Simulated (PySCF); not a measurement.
**C3H8O3S: NMR shifts in gas and solvents, part 1 of 2**

Aim: compute the NMR shifts of C3H8O3S (`CC(C)S(=O)(=O)O`), and see what a dielectric continuum does where one was used.

Computed with PySCF 2.14.0, with density-fitted response routines of our own, on a single molecule, in the gas phase or a continuum. Atoms count from 0, in the outputs and in this text.

**The experiment to reproduce.**

Pretsch, Buehlmann, Badertscher, Structure Determination of Organic Compounds, 4th ed. (2009) reports, for a solution: 13C shift of C1 against TMS 52.9 ppm; 13C shift of C0, C2 against TMS 16.8 ppm.

The results are compared with them further down.

## (1) The molecule as given

15 atoms, charge 0, multiplicity 1; geometry from: GFN2-xTB. The atoms were then displaced at random by about 0.01 Å, so the start is not that level's minimum.

Bonds of the start (Å): C0–C1 1.49, C1–C2 1.50, C1–S3 1.78, S3–O4 1.44, S3–O5 1.43, S3–O6 1.64, C0–H7 1.10, C0–H8 1.07, C0–H9 1.12, C1–H10 1.10, C2–H11 1.07, C2–H12 1.08, C2–H13 1.10, O6–H14 0.97.

## (2) Optimising the geometry at PBE0-D3(BJ)/def2-TZVP

The job: settings as JSON, then the geometry in Å.

```
{"job": {"xc": "PBE0", "basis": "def2-TZVP", "d3": "d3bj", "grid": 2, "shake": 0.01, "kind": "geom"}, "charge": 0, "multiplicity": 1}
C      0.445510     1.435080    -0.242110
C      0.390120     0.074560     0.359710
C      1.419350    -0.868670    -0.200970
S     -1.166940    -0.650000    -0.092080
O     -1.397210    -1.916180     0.562260
O     -1.391060    -0.587300    -1.503380
O     -2.217030     0.389600     0.620510
H      1.407090     1.941800    -0.094490
H      0.234410     1.383390    -1.294650
H     -0.355290     2.079080     0.200850
H      0.393560     0.095850     1.458560
H      1.337620    -0.926410    -1.266350
H      1.265120    -1.850450     0.213640
H      2.428210    -0.520680     0.053370
H     -2.808780    -0.097050     1.217890
```

Launch:

```sh
$ OMP_NUM_THREADS=1 python probes_run.py task.json out
```

One launch serves the whole session: the jobs run in the order shown.

What it wrote:

```text
step   0  E = -742.64642770  max force = 0.048412
step   1  E = -742.65177542  max force = 0.023446
step   2  E = -742.65283177  max force = 0.007525
step   3  E = -742.65311383  max force = 0.001229
step   4  E = -742.65315140  max force = 0.000634
step   5  E = -742.65320113  max force = 0.001003
step   6  E = -742.65324133  max force = 0.001128
step   7  E = -742.65325849  max force = 0.000751
step   8  E = -742.65326506  max force = 0.000173
optimisation converged
```

Wall time 5.8 min (1 thread of Arm Neoverse V1, shared host); peak memory 1.6 GiB.

The steps of the relaxation:

| step | energy from step 0 (eV) | largest force component (eV/Å) |
| --- | --- | --- |
| 0 | 0.0000 | 2.4894 |
| 1 | -0.1455 | 1.2056 |
| 2 | -0.1743 | 0.3870 |
| 3 | -0.1819 | 0.0632 |
| 4 | -0.1830 | 0.0326 |
| 5 | -0.1843 | 0.0516 |
| 6 | -0.1854 | 0.0580 |
| 7 | -0.1859 | 0.0386 |
| 8 | -0.1861 | 0.0089 |

Close pairs (by a distance rule), those that changed most:

| bond | before (Å) | after (Å) | change (Å) |
| --- | --- | --- | --- |
| S3–O6 | 1.641 | 1.600 | -0.041 |
| C0–H9 | 1.119 | 1.090 | -0.029 |
| C0–C1 | 1.489 | 1.518 | +0.029 |
| C2–H11 | 1.070 | 1.091 | +0.021 |
| C1–C2 | 1.504 | 1.521 | +0.017 |
| C0–H8 | 1.075 | 1.091 | +0.016 |
| C2–H12 | 1.077 | 1.090 | +0.013 |
| S3–O4 | 1.444 | 1.433 | -0.011 |

The end geometry stands in the next job.

| at the end point | value |
| --- | --- |
| point group (found at 0.08 Å tolerance) | C1 |
| rotational constants (GHz, main isotopes) | 3.181, 2.078, 1.738 |
| dipole moment (D) | 3.85 |

## (3) Shielding tensors: PBE0/pcSseg-2

The job: settings as JSON, then the geometry in Å.

```
{"job": {"kind": "nmr", "xc": "PBE0", "basis": "pcSseg-2"}, "charge": 0, "multiplicity": 1}
C      0.433407     1.453858    -0.290968
C      0.355070     0.049297     0.278433
C      1.376323    -0.897063    -0.333772
S     -1.265652    -0.651131     0.018654
O     -1.370507    -1.884318     0.740425
O     -1.588365    -0.580018    -1.366809
O     -2.203496     0.404293     0.771190
H      1.425713     1.864038    -0.092210
H      0.277845     1.436513    -1.370620
H     -0.308593     2.115001     0.156610
H      0.462315     0.063930     1.367305
H      1.247219    -0.951508    -1.416128
H      1.291630    -1.901960     0.080367
H      2.379527    -0.519857    -0.126761
H     -2.530597    -0.022072     1.574223
```

Level: GIAO PBE0/pcSseg-2 NMR shielding, non-relativistic, gas phase.

What it wrote:

```text
coarse grid: 13104 points
cycle   1  E = -742.3867854354  dE =  1.627e+00  |g| = 1.222e+00  |ddm| = 2.822e+00
cycle   2  E = -741.8829966102  dE =  5.038e-01  |g| = 2.102e+00  |ddm| = 1.961e+00
cycle   3  E = -742.6325368019  dE = -7.495e-01  |g| = 2.404e-01  |ddm| = 1.393e+00
cycle   4  E = -742.6431031082  dE = -1.057e-02  |g| = 8.396e-02  |ddm| = 2.064e-01
cycle   5  E = -742.6441877950  dE = -1.085e-03  |g| = 2.796e-02  |ddm| = 5.278e-02
cycle   6  E = -742.6443439862  dE = -1.562e-04  |g| = 5.664e-03  |ddm| = 2.264e-02
cycle   7  E = -742.6443494127  dE = -5.426e-06  |g| = 2.548e-03  |ddm| = 5.000e-03
final grid: 121976 points
cycle   8  E = -742.6418568888  dE = -1.079e-04  |g| = 1.145e-02  |ddm| = 5.081e-02
cycle   9  E = -742.6418256537  dE =  3.124e-05  |g| = 1.674e-02  |ddm| = 1.864e-02
cycle  10  E = -742.6418838770  dE = -5.822e-05  |g| = 2.544e-03  |ddm| = 1.174e-02
cycle  11  E = -742.6418849872  dE = -1.110e-06  |g| = 4.812e-04  |ddm| = 1.741e-03
cycle  12  E = -742.6418850246  dE = -3.741e-08  |g| = 2.293e-04  |ddm| = 4.800e-04
cycle  13  E = -742.6418850336  dE = -9.011e-09  |g| = 6.623e-05  |ddm| = 1.699e-04
cycle  14  E = -742.6418850344  dE = -7.344e-10  |g| = 1.908e-05  |ddm| = 4.726e-05
converged SCF energy = -742.6418850344

GIAO shielding tensors (ppm)
atom      isotropic    diamagn.    paramagn.     s11        s22        s33       span
  0 C      167.092     244.355     -77.263    154.525    158.738    188.011     33.486
  1 C      126.342     249.835    -123.492    106.756    112.635    159.635     52.879
  2 C      168.556     244.589     -76.033    156.680    160.342    188.646     31.966
  3 S      152.909    1047.540    -894.630     15.433    139.485    303.810    288.377
  4 O      114.141     394.919    -280.778     64.443    108.617    169.363    104.920
  5 O      126.405     395.239    -268.834     94.439    127.349    157.428     62.989
  6 O      138.858     389.959    -251.101     52.073     80.739    283.762    231.689
  7 H       30.498      30.390       0.108     26.092     28.224     37.178     11.086
  8 H       30.127      31.160      -1.034     26.824     28.659     34.897      8.074
  9 H       29.787      30.591      -0.804     24.881     28.696     35.784     10.903
 10 H       28.611      33.462      -4.851     26.716     27.040     32.076      5.360
 11 H       30.253      31.005      -0.752     26.721     28.801     35.236      8.515
 12 H       29.753      30.450      -0.697     24.788     28.500     35.972     11.183
 13 H       30.528      30.223       0.305     26.220     28.190     37.175     10.955
 14 H       26.895      30.480      -3.585     21.618     22.703     36.363     14.744
```

It took 80 s on 1 thread of Arm Neoverse V1, shared host; peak memory 1.6 GiB.

The references, computed at this level on geometries of the same kind, shield at (ppm): 1H TMS 31.52, 13C TMS 186.0, 17O H2O 329.5, 33S CS2 513. Their shielding less the atom's gives the shift. The references are single molecules in the gas phase, so shifts against H2O, NH3, PH3, H3PO4 or CFCl3 are not on the usual liquid scales and can be off by tens of ppm. Atoms listed in one row are averaged.

| atoms | environment | σ (ppm) | δ (ppm) | measured |
| --- | --- | --- | --- | --- |
| C1 | sp3 CH bonded to S | 126.3 | 59.7 | 52.9 |
| C0, C2 | methyl carbon | 167.8 | 18.2 | 16.8 |
| H14 | hydrogen on an oxygen bonded to S | 26.89 | 4.63 | – |
| H10 | hydrogen on an sp3 CH bonded to S | 28.61 | 2.91 | – |
| H7, H8, H9, H11, H12, H13 | hydrogen on a methyl carbon | 30.16 | 1.37 | – |
| S3 | sulfonyl sulfur | 153 | 360 | – |
| O4, O5 | S=O oxygen | 120.3 | 209.3 | – |
| O6 | oxygen bonded to S, H | 138.9 | 190.7 | – |

Measured values: solution, not stated per compound (mostly CDCl3 or CCl4); Pretsch, Buehlmann, Badertscher, Structure Determination of Organic Compounds, 4th ed. (2009), against TMS.

Charges from the same density, by scheme (e):

| atoms | Mulliken | IAO | Hirshfeld | ESP fit |
| --- | --- | --- | --- | --- |
| C0, C2 | -0.09 | -0.44 | -0.12 | -0.51 |
| C1 | -0.09 | -0.31 | -0.04 | 0.21 |
| S3 | 0.95 | 2.23 | 0.53 | 0.99 |
| O4, O5 | -0.48 | -0.90 | -0.30 | -0.50 |
| O6 | -0.35 | -0.76 | -0.19 | -0.53 |

Mayer bond orders: C0–C1 0.97, C1–C2 0.97, C1–S3 0.89, S3–O4 1.80, S3–O5 1.82, S3–O6 0.99.

## (4) Shielding tensors: KT3/pcSseg-2

Same as in step 3 but for these lines:

```diff
@@ -1,2 +1,2 @@
-{"job": {"kind": "nmr", "xc": "PBE0", "basis": "pcSseg-2"}, "charge": 0, "multiplicity": 1}
+{"job": {"kind": "nmr", "xc": "KT3", "basis": "pcSseg-2", "pop": false}, "charge": 0, "multiplicity": 1}
 C      0.433407     1.453858    -0.290968
```

Method: GIAO KT3/pcSseg-2 NMR shielding, non-relativistic, gas phase.

What it wrote:

```text
coarse grid: 13104 points
cycle   1  E = -750.4392157465  dE =  1.511e+00  |g| = 1.412e+00  |ddm| = 2.810e+00
cycle   2  E = -749.0686050335  dE =  1.371e+00  |g| = 2.996e+00  |ddm| = 3.344e+00
cycle   3  E = -750.7524997158  dE = -1.684e+00  |g| = 4.841e-01  |ddm| = 2.806e+00
cycle   4  E = -750.7971078575  dE = -4.461e-02  |g| = 2.013e-01  |ddm| = 4.999e-01
cycle   5  E = -750.8034338200  dE = -6.326e-03  |g| = 7.854e-02  |ddm| = 1.418e-01
cycle   6  E = -750.8046468366  dE = -1.213e-03  |g| = 2.306e-02  |ddm| = 7.168e-02
cycle   7  E = -750.8047355930  dE = -8.876e-05  |g| = 1.089e-02  |ddm| = 2.152e-02
cycle   8  E = -750.8047569525  dE = -2.136e-05  |g| = 3.483e-03  |ddm| = 9.072e-03
cycle   9  E = -750.8047591911  dE = -2.239e-06  |g| = 9.861e-04  |ddm| = 3.103e-03
final grid: 121976 points
cycle  10  E = -750.8405074675  dE = -5.681e-04  |g| = 1.586e-02  |ddm| = 1.268e-01
cycle  11  E = -750.8404086537  dE =  9.881e-05  |g| = 2.789e-02  |ddm| = 2.543e-02
cycle  12  E = -750.8405402515  dE = -1.316e-04  |g| = 4.320e-03  |ddm| = 1.882e-02
cycle  13  E = -750.8405432135  dE = -2.962e-06  |g| = 2.142e-03  |ddm| = 4.413e-03
cycle  14  E = -750.8405440202  dE = -8.067e-07  |g| = 5.932e-04  |ddm| = 1.517e-03
cycle  15  E = -750.8405440874  dE = -6.723e-08  |g| = 1.465e-04  |ddm| = 5.549e-04
cycle  16  E = -750.8405440911  dE = -3.699e-09  |g| = 6.437e-05  |ddm| = 1.426e-04
cycle  17  E = -750.8405440919  dE = -7.196e-10  |g| = 2.492e-05  |ddm| = 5.773e-05
converged SCF energy = -750.8405440919

GIAO shielding tensors (ppm)
atom      isotropic    diamagn.    paramagn.     s11        s22        s33       span
  0 C      163.519     244.600     -81.081    150.728    154.674    185.154     34.427
  1 C      123.211     249.556    -126.345    104.366    110.808    154.458     50.092
  2 C      164.735     244.744     -80.009    152.527    156.073    185.605     33.079
  3 S      194.369    1050.761    -856.392     58.442    179.224    345.441    286.999
  4 O      108.610     396.735    -288.125     60.520    103.716    161.594    101.074
  5 O      122.582     397.085    -274.503     91.591    125.250    150.905     59.314
  6 O      134.367     389.611    -255.244     49.458     75.632    278.012    228.554
  7 H       30.575      30.427       0.148     26.424     28.409     36.891     10.468
  8 H       30.241      31.647      -1.406     27.199     28.903     34.621      7.422
  9 H       29.843      30.812      -0.969     25.189     28.876     35.464     10.276
 10 H       28.531      33.411      -4.880     26.714     27.194     31.685      4.971
 11 H       30.364      31.445      -1.081     27.091     29.039     34.962      7.871
 12 H       29.804      30.581      -0.777     25.090     28.695     35.628     10.538
 13 H       30.628      30.246       0.382     26.597     28.392     36.895     10.298
 14 H       27.092      30.838      -3.747     22.034     23.080     36.162     14.128
```

Run time: 1.7 min. Hardware: 1 thread of Arm Neoverse V1, shared host; peak memory 1.4 GiB.

This run: δ C1 60.0, C0 19.1, S3 341, O4 209.7, H14 4.54, H10 3.10 ppm (means over like atoms).

## (5) NMR shieldings: wB97X-D/pcSseg-2

Same as in step 4 but for these lines:

```diff
@@ -1,2 +1,2 @@
-{"job": {"kind": "nmr", "xc": "KT3", "basis": "pcSseg-2", "pop": false}, "charge": 0, "multiplicity": 1}
+{"job": {"kind": "nmr", "xc": "wB97X-D", "basis": "pcSseg-2", "pop": false}, "charge": 0, "multiplicity": 1}
 C      0.433407     1.453858    -0.290968
```

Level: GIAO wB97X-D/pcSseg-2 NMR shielding, non-relativistic, gas phase.

What it wrote:

```text
coarse grid: 13104 points
cycle   1  E = -742.7619215873  dE =  1.855e+00  |g| = 1.290e+00  |ddm| = 2.813e+00
cycle   2  E = -742.5373131961  dE =  2.246e-01  |g| = 1.790e+00  |ddm| = 1.659e+00
cycle   3  E = -743.0484649319  dE = -5.112e-01  |g| = 1.327e-01  |ddm| = 9.885e-01
cycle   4  E = -743.0509879072  dE = -2.523e-03  |g| = 6.586e-02  |ddm| = 1.060e-01
cycle   5  E = -743.0516749228  dE = -6.870e-04  |g| = 1.469e-02  |ddm| = 3.683e-02
cycle   6  E = -743.0517146613  dE = -3.974e-05  |g| = 3.756e-03  |ddm| = 1.298e-02
cycle   7  E = -743.0517176804  dE = -3.019e-06  |g| = 1.079e-03  |ddm| = 3.245e-03
final grid: 121976 points
cycle   8  E = -743.0466586108  dE = -2.459e-04  |g| = 6.794e-03  |ddm| = 5.375e-02
cycle   9  E = -743.0466624255  dE = -3.815e-06  |g| = 5.662e-03  |ddm| = 1.013e-02
cycle  10  E = -743.0466692640  dE = -6.838e-06  |g| = 1.197e-03  |ddm| = 4.234e-03
cycle  11  E = -743.0466694448  dE = -1.808e-07  |g| = 6.939e-04  |ddm| = 1.036e-03
cycle  12  E = -743.0466695275  dE = -8.273e-08  |g| = 1.047e-04  |ddm| = 4.571e-04
cycle  13  E = -743.0466695298  dE = -2.281e-09  |g| = 3.469e-05  |ddm| = 1.294e-04
cycle  14  E = -743.0466695300  dE = -2.494e-10  |g| = 1.689e-05  |ddm| = 4.559e-05
converged SCF energy = -743.0466695300

GIAO shielding tensors (ppm)
atom      isotropic    diamagn.    paramagn.     s11        s22        s33       span
  0 C      167.171     243.791     -76.620    154.670    159.072    187.771     33.102
  1 C      126.092     249.446    -123.355    106.001    111.997    160.277     54.276
  2 C      168.615     243.893     -75.278    156.783    160.632    188.431     31.648
  3 S      146.947    1047.196    -900.248      9.039    134.536    297.268    288.229
  4 O      116.860     395.047    -278.187     66.928    111.447    172.205    105.277
  5 O      127.825     395.450    -267.625     94.697    129.197    159.582     64.884
  6 O      140.039     389.964    -249.925     53.605     81.483    285.029    231.424
  7 H       30.602      30.454       0.148     26.184     28.341     37.281     11.096
  8 H       30.204      31.157      -0.953     26.873     28.738     35.002      8.129
  9 H       29.897      30.571      -0.673     24.999     28.815     35.878     10.879
 10 H       28.814      33.451      -4.637     26.938     27.254     32.249      5.311
 11 H       30.328      30.986      -0.658     26.779     28.879     35.327      8.547
 12 H       29.863      30.403      -0.540     24.906     28.619     36.065     11.159
 13 H       30.625      30.275       0.350     26.294     28.305     37.277     10.983
 14 H       26.981      30.483      -3.502     21.710     22.783     36.449     14.739
```

It took 1.8 min on 1 thread of Arm Neoverse V1, shared host; peak memory 1.8 GiB.

Key values: δ C1 60.2, C0 18.4, S3 364, O4 205.9, H14 4.65, H10 2.82 ppm (means over like atoms).

(Continued in part 2 of 2.)
